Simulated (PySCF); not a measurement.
# No⁵⁷⁺, Lr⁵⁸⁺: ionisation energies with spin-orbit coupling

Each state of these ions is computed at each level; their differences give the ionisation energy. How far do the methods differ?

The numbers are computed with PySCF 2.14.0 (two-component X2C-1e, generalised determinants), except any that are marked as measured or tabulated.

## (1) The system

| Item | Value |
| --- | --- |
| Elements | nobelium (Z = 102), lawrencium (Z = 103) |
| Basis | one for each species, given in its step |
| Hamiltonian | two-component X2C-1e, Gaussian nucleus, no Breit or QED terms; spin-orbit coupling, run by run: off; screened by Boettger's factors |
| Core shells frozen in the correlated runs | [Ar] 3d10 (for No⁵⁷⁺) |
| State 1 | No⁵⁷⁺: [Kr] 4d9; 4d3/2 filled at m_j = -3/2, -1/2, +1/2, +3/2; 4d5/2 filled at m_j = -3/2, -1/2, +1/2, +3/2, +5/2 |
| State 2 | Lr⁵⁸⁺: [Kr] 4d9; 4d3/2 filled at m_j = -3/2, -1/2, +1/2, +3/2; 4d5/2 filled at m_j = -3/2, -1/2, +1/2, +3/2, +5/2 |
| Needed too, but not shown | No⁵⁸⁺ [Kr] 4d8 (3F), Lr⁵⁹⁺ [Kr] 4d8 (3F) |
| Methods | GHF, GMP2 |

The outer shells:

No57+ [Kr] 4d9
```
[Kr] core
4d [↑↓][↑↓][↑↓][↑↓][↑ ]
```

Lr58+ [Kr] 4d9
```
[Kr] core
4d [↑↓][↑↓][↑↓][↑↓][↑ ]
```

A driver program built on PySCF's X2C-1e integrals ran all steps in one process from the settings above; there is no separate input file.

The driver's launch:

```sh
OMP_NUM_THREADS=1 python sorun2.py TASK.json OUT
```

The integrals over 124 functions and the set-up took 0.74 s of CPU time.

## (2) No⁵⁷⁺, method by method

Basis: an even-tempered Gaussian basis (16 s from 9.6 bohr⁻², ratio 2.8; 14 p from 12 bohr⁻², ratio 2.8; 9 d from 12 bohr⁻², ratio 2.8; 3 f from 53 bohr⁻², ratio 3).

Level: GHF (spin-free).

The program printed:

```text
cycle= 1 E= -34087.9086071771  delta_E= -3.41e+04  |FDS-SDF|= 0.153
cycle= 2 E= -34087.9138673330  delta_E= -0.00526  |FDS-SDF|= 0.0123
cycle= 3 E= -34087.9139283192  delta_E= -6.1e-05  |FDS-SDF|= 0.00108
cycle= 4 E= -34087.9139289375  delta_E= -6.18e-07  |FDS-SDF|= 3.46e-05
cycle= 5 E= -34087.9139289386  delta_E= -1.14e-09  |FDS-SDF|= 1.31e-06
```

It took 8.9 s on 1 thread of Neoverse-V1, shared host, the integrals not counted.

Occupied spinors (without spin-orbit coupling the j labels only name the start):

| spinor shell | electrons | mean energy (eV) | weight of the nominal j | rms radius (bohr) |
| --- | --- | --- | --- | --- |
| 1s1/2 | 2 | -153323.8 | 1.000 | 0.0129 |
| 2s1/2 | 2 | -32526.2 | 1.000 | 0.0525 |
| 2p1/2 | 2 | -26625.0 | 0.667 | 0.0514 |
| 2p3/2 | 4 | -26622.0 | 0.833 | 0.0514 |
| 3s1/2 | 2 | -10775.7 | 1.000 | 0.134 |
| 3p1/2 | 2 | -9145.3 | 0.667 | 0.141 |
| 3p3/2 | 4 | -9142.2 | 0.833 | 0.141 |
| 3d3/2 | 4 | -7924.1 | 0.700 | 0.129 |
| 3d5/2 | 6 | -7921.0 | 0.800 | 0.129 |
| 4s1/2 | 2 | -4816.6 | 1.000 | 0.277 |
| 4p1/2 | 2 | -4231.4 | 0.667 | 0.301 |
| 4p3/2 | 4 | -4224.8 | 0.833 | 0.301 |
| 4d3/2 | 4 | -3752.2 | 0.700 | 0.298 |
| 4d5/2 | 5 | -3749.8 | 0.760 | 0.298 |

M_J = 5/2, ⟨J²⟩ = 8.750, ⟨L²⟩ = 6.000, ⟨S²⟩ = 0.750.

Level: GMP2 (spin-free).

No log was kept for this step.

It took 3.4 s on 1 thread of Neoverse-V1, shared host, the integrals not counted.

With 17 electrons correlated and 88 very high virtual spinors dropped, the MP2 correlation energy is -0.33958 hartree. Largest pairs: 4d3/2-4d5/2 -0.0745, 4d5/2-4p3/2 -0.0460, 4d5/2-4d5/2 -0.0450, 4d3/2-4p3/2 -0.0331, 4d3/2-4d3/2 -0.0290.

Level: GHF (screened spin-orbit).

The program printed:

```text
cycle= 1 E= -34267.8288044526  delta_E= -3.43e+04  |FDS-SDF|= 1.28
cycle= 2 E= -34267.8988596987  delta_E= -0.0701  |FDS-SDF|= 0.0231
cycle= 3 E= -34267.8989845208  delta_E= -0.000125  |FDS-SDF|= 0.00171
cycle= 4 E= -34267.8989857438  delta_E= -1.22e-06  |FDS-SDF|= 8.38e-05
cycle= 5 E= -34267.8989857487  delta_E= -4.93e-09  |FDS-SDF|= 3.04e-06
```

It took 8.9 s on 1 thread of Neoverse-V1, shared host, the integrals not counted.

The outer occupied spinors:

| spinor shell | electrons | mean energy (eV) | weight of the nominal j | rms radius (bohr) |
| --- | --- | --- | --- | --- |
| 3p3/2 | 4 | -8743.8 | 1.000 | 0.147 |
| 3d3/2 | 4 | -8098.5 | 1.000 | 0.126 |
| 3d5/2 | 6 | -7795.7 | 1.000 | 0.131 |
| 4s1/2 | 2 | -4810.8 | 1.000 | 0.277 |
| 4p1/2 | 2 | -4618.4 | 1.000 | 0.272 |
| 4p3/2 | 4 | -4091.6 | 1.000 | 0.311 |
| 4d3/2 | 4 | -3808.6 | 0.999 | 0.292 |
| 4d5/2 | 5 | -3708.9 | 0.999 | 0.301 |

M_J = 5/2, ⟨J²⟩ = 8.750, ⟨L²⟩ = 6.390, ⟨S²⟩ = 1.140.

Level: GMP2 (screened spin-orbit).

This step left no log, only its results.

Time after the integrals: 1.9 s (1 thread of Neoverse-V1, shared host).

With 17 electrons correlated and 88 very high virtual spinors dropped, the MP2 correlation energy is -0.34074 hartree. Largest pairs: 4d3/2-4d5/2 -0.0760, 4d5/2-4p3/2 -0.0437, 4d5/2-4d5/2 -0.0419, 4d3/2-4p3/2 -0.0340, 4d3/2-4d3/2 -0.0308.

## (3) Lr⁵⁸⁺

Basis: an even-tempered Gaussian basis (16 s from 9.9 bohr⁻², ratio 2.8; 14 p from 13 bohr⁻², ratio 2.8; 9 d from 13 bohr⁻², ratio 2.8; 3 f from 54 bohr⁻², ratio 3).

Level: GHF (spin-free).

The program printed:

```text
cycle= 1 E= -34923.8562333526  delta_E= -3.49e+04  |FDS-SDF|= 0.159
cycle= 2 E= -34923.8616302215  delta_E= -0.0054  |FDS-SDF|= 0.0128
cycle= 3 E= -34923.8616945746  delta_E= -6.44e-05  |FDS-SDF|= 0.0011
cycle= 4 E= -34923.8616952048  delta_E= -6.3e-07  |FDS-SDF|= 3.52e-05
cycle= 5 E= -34923.8616952059  delta_E= -1.1e-09  |FDS-SDF|= 1.3e-06
```

It took 8.7 s on 1 thread of Neoverse-V1, shared host, the integrals not counted.

Occupied spinors (without spin-orbit coupling the j labels only name the start):

| spinor shell | electrons | mean energy (eV) | weight of the nominal j | rms radius (bohr) |
| --- | --- | --- | --- | --- |
| 1s1/2 | 2 | -157217.2 | 1.000 | 0.0127 |
| 2s1/2 | 2 | -33488.3 | 1.000 | 0.0516 |
| 2p1/2 | 2 | -27296.7 | 0.667 | 0.0507 |
| 2p3/2 | 4 | -27293.6 | 0.833 | 0.0507 |
| 3s1/2 | 2 | -11117.7 | 1.000 | 0.131 |
| 3p1/2 | 2 | -9409.6 | 0.667 | 0.139 |
| 3p3/2 | 4 | -9406.5 | 0.833 | 0.139 |
| 3d3/2 | 4 | -8152.9 | 0.700 | 0.128 |
| 3d5/2 | 6 | -8149.8 | 0.800 | 0.128 |
| 4s1/2 | 2 | -4977.7 | 1.000 | 0.272 |
| 4p1/2 | 2 | -4364.1 | 0.667 | 0.297 |
| 4p3/2 | 4 | -4357.5 | 0.833 | 0.297 |
| 4d3/2 | 4 | -3871.0 | 0.700 | 0.294 |
| 4d5/2 | 5 | -3868.6 | 0.760 | 0.294 |

M_J = 5/2, ⟨J²⟩ = 8.750, ⟨L²⟩ = 6.000, ⟨S²⟩ = 0.750.

Level: GMP2 (spin-free).

No log was kept for this step.

Time after the integrals: 3.4 s (1 thread of Neoverse-V1, shared host).

With 17 electrons correlated and 88 very high virtual spinors dropped, the MP2 correlation energy is -0.34433 hartree. Largest pairs: 4d3/2-4d5/2 -0.0763, 4d5/2-4p3/2 -0.0462, 4d5/2-4d5/2 -0.0461, 4d3/2-4p3/2 -0.0332, 4d3/2-4d3/2 -0.0298.

Level: GHF (screened spin-orbit).

The program printed:

```text
cycle= 1 E= -35117.4714041511  delta_E= -3.51e+04  |FDS-SDF|= 1.34
cycle= 2 E= -35117.5457549869  delta_E= -0.0744  |FDS-SDF|= 0.0244
cycle= 3 E= -35117.5458887286  delta_E= -0.000134  |FDS-SDF|= 0.00187
cycle= 4 E= -35117.5458901578  delta_E= -1.43e-06  |FDS-SDF|= 8.63e-05
cycle= 5 E= -35117.5458901629  delta_E= -5.11e-09  |FDS-SDF|= 3.09e-06
```

It took 8.7 s on 1 thread of Neoverse-V1, shared host, the integrals not counted.

The outer occupied spinors:

| spinor shell | electrons | mean energy (eV) | weight of the nominal j | rms radius (bohr) |
| --- | --- | --- | --- | --- |
| 3p3/2 | 4 | -8988.3 | 1.000 | 0.145 |
| 3d3/2 | 4 | -8335.1 | 1.000 | 0.125 |
| 3d5/2 | 6 | -8018.0 | 1.000 | 0.130 |
| 4s1/2 | 2 | -4971.3 | 1.000 | 0.273 |
| 4p1/2 | 2 | -4772.7 | 1.000 | 0.269 |
| 4p3/2 | 4 | -4218.5 | 1.000 | 0.307 |
| 4d3/2 | 4 | -3930.0 | 0.999 | 0.289 |
| 4d5/2 | 5 | -3825.4 | 1.000 | 0.298 |

M_J = 5/2, ⟨J²⟩ = 8.750, ⟨L²⟩ = 6.409, ⟨S²⟩ = 1.160.

Level: GMP2 (screened spin-orbit).

This step left no log, only its results.

It took 1.9 s on 1 thread of Neoverse-V1, shared host, the integrals not counted.

With 17 electrons correlated and 88 very high virtual spinors dropped, the MP2 correlation energy is -0.34561 hartree. Largest pairs: 4d3/2-4d5/2 -0.0778, 4d5/2-4p3/2 -0.0435, 4d5/2-4d5/2 -0.0427, 4d3/2-4p3/2 -0.0341, 4d3/2-4d3/2 -0.0317.

## (4) Differences of total energies

Ionisation energy: No⁵⁷⁺ [Kr] 4d9 [4d3/2^4 4d5/2^5, M_J = 5/2] → No⁵⁸⁺ [Kr] 4d8 [4d3/2^4 4d5/2^4, M_J = 4].

| method | value (eV) | less the reference (eV) |
| --- | --- | --- |
| GHF (spin-free) | 3743.5 | +38.5 |
| GMP2 (spin-free) | 3744.0 | +39.0 |
| GHF (screened spin-orbit) | 3704.1 | -0.9 |
| GMP2 (screened spin-orbit) | 3704.6 | -0.4 |

Reference: 3705 ± 6 eV (theoretical estimate listed by NIST; NIST Atomic Spectra Database, ionization energies). For this ion Breit and QED terms and the two-electron picture change, all absent here, are large against electron correlation. The spin-free rows relax to the high-spin LS determinant and lack the spin-orbit shift.

Ionisation energy: Lr⁵⁸⁺ [Kr] 4d9 [4d3/2^4 4d5/2^5, M_J = 5/2] → Lr⁵⁹⁺ [Kr] 4d8 [4d3/2^4 4d5/2^4, M_J = 4].

| method | value (eV) | less the reference (eV) |
| --- | --- | --- |
| GHF (spin-free) | 3862.4 | +41.4 |
| GMP2 (spin-free) | 3862.9 | +41.9 |
| GHF (screened spin-orbit) | 3820.7 | -0.3 |
| GMP2 (screened spin-orbit) | 3821.2 | +0.2 |

Reference: 3821 ± 6 eV (theoretical estimate listed by NIST; NIST Atomic Spectra Database, ionization energies). For this ion Breit and QED terms and the two-electron picture change, all absent here, are large against electron correlation. The spin-free rows relax to the high-spin LS determinant and lack the spin-orbit shift.

The differences also use runs on No⁵⁸⁺ [Kr] 4d8 (3F), Lr⁵⁹⁺ [Kr] 4d8 (3F), which are not shown here.

## (5) Summary of results

| quantity | value |
| --- | --- |
| ionisation energy, No⁵⁷⁺ | GHF (spin-free) 3743.5, GMP2 (screened spin-orbit) 3704.6 eV; reference 3705 ± 6 |
| ionisation energy, Lr⁵⁸⁺ | GHF (spin-free) 3862.4, GMP2 (screened spin-orbit) 3821.2 eV; reference 3821 ± 6 |

What this shows: For the first difference the methods span 39.913 eV, from GHF (screened spin-orbit) (3704.1) to GMP2 (spin-free) (3744.0). The reference is uncertain or not like for like (spin-orbit coupling or other relativistic terms), so no ranking of close methods is drawn. Spin-orbit coupling moves the first difference by -39.441 eV at GMP2. The basis is finite, and no extrapolation was made.
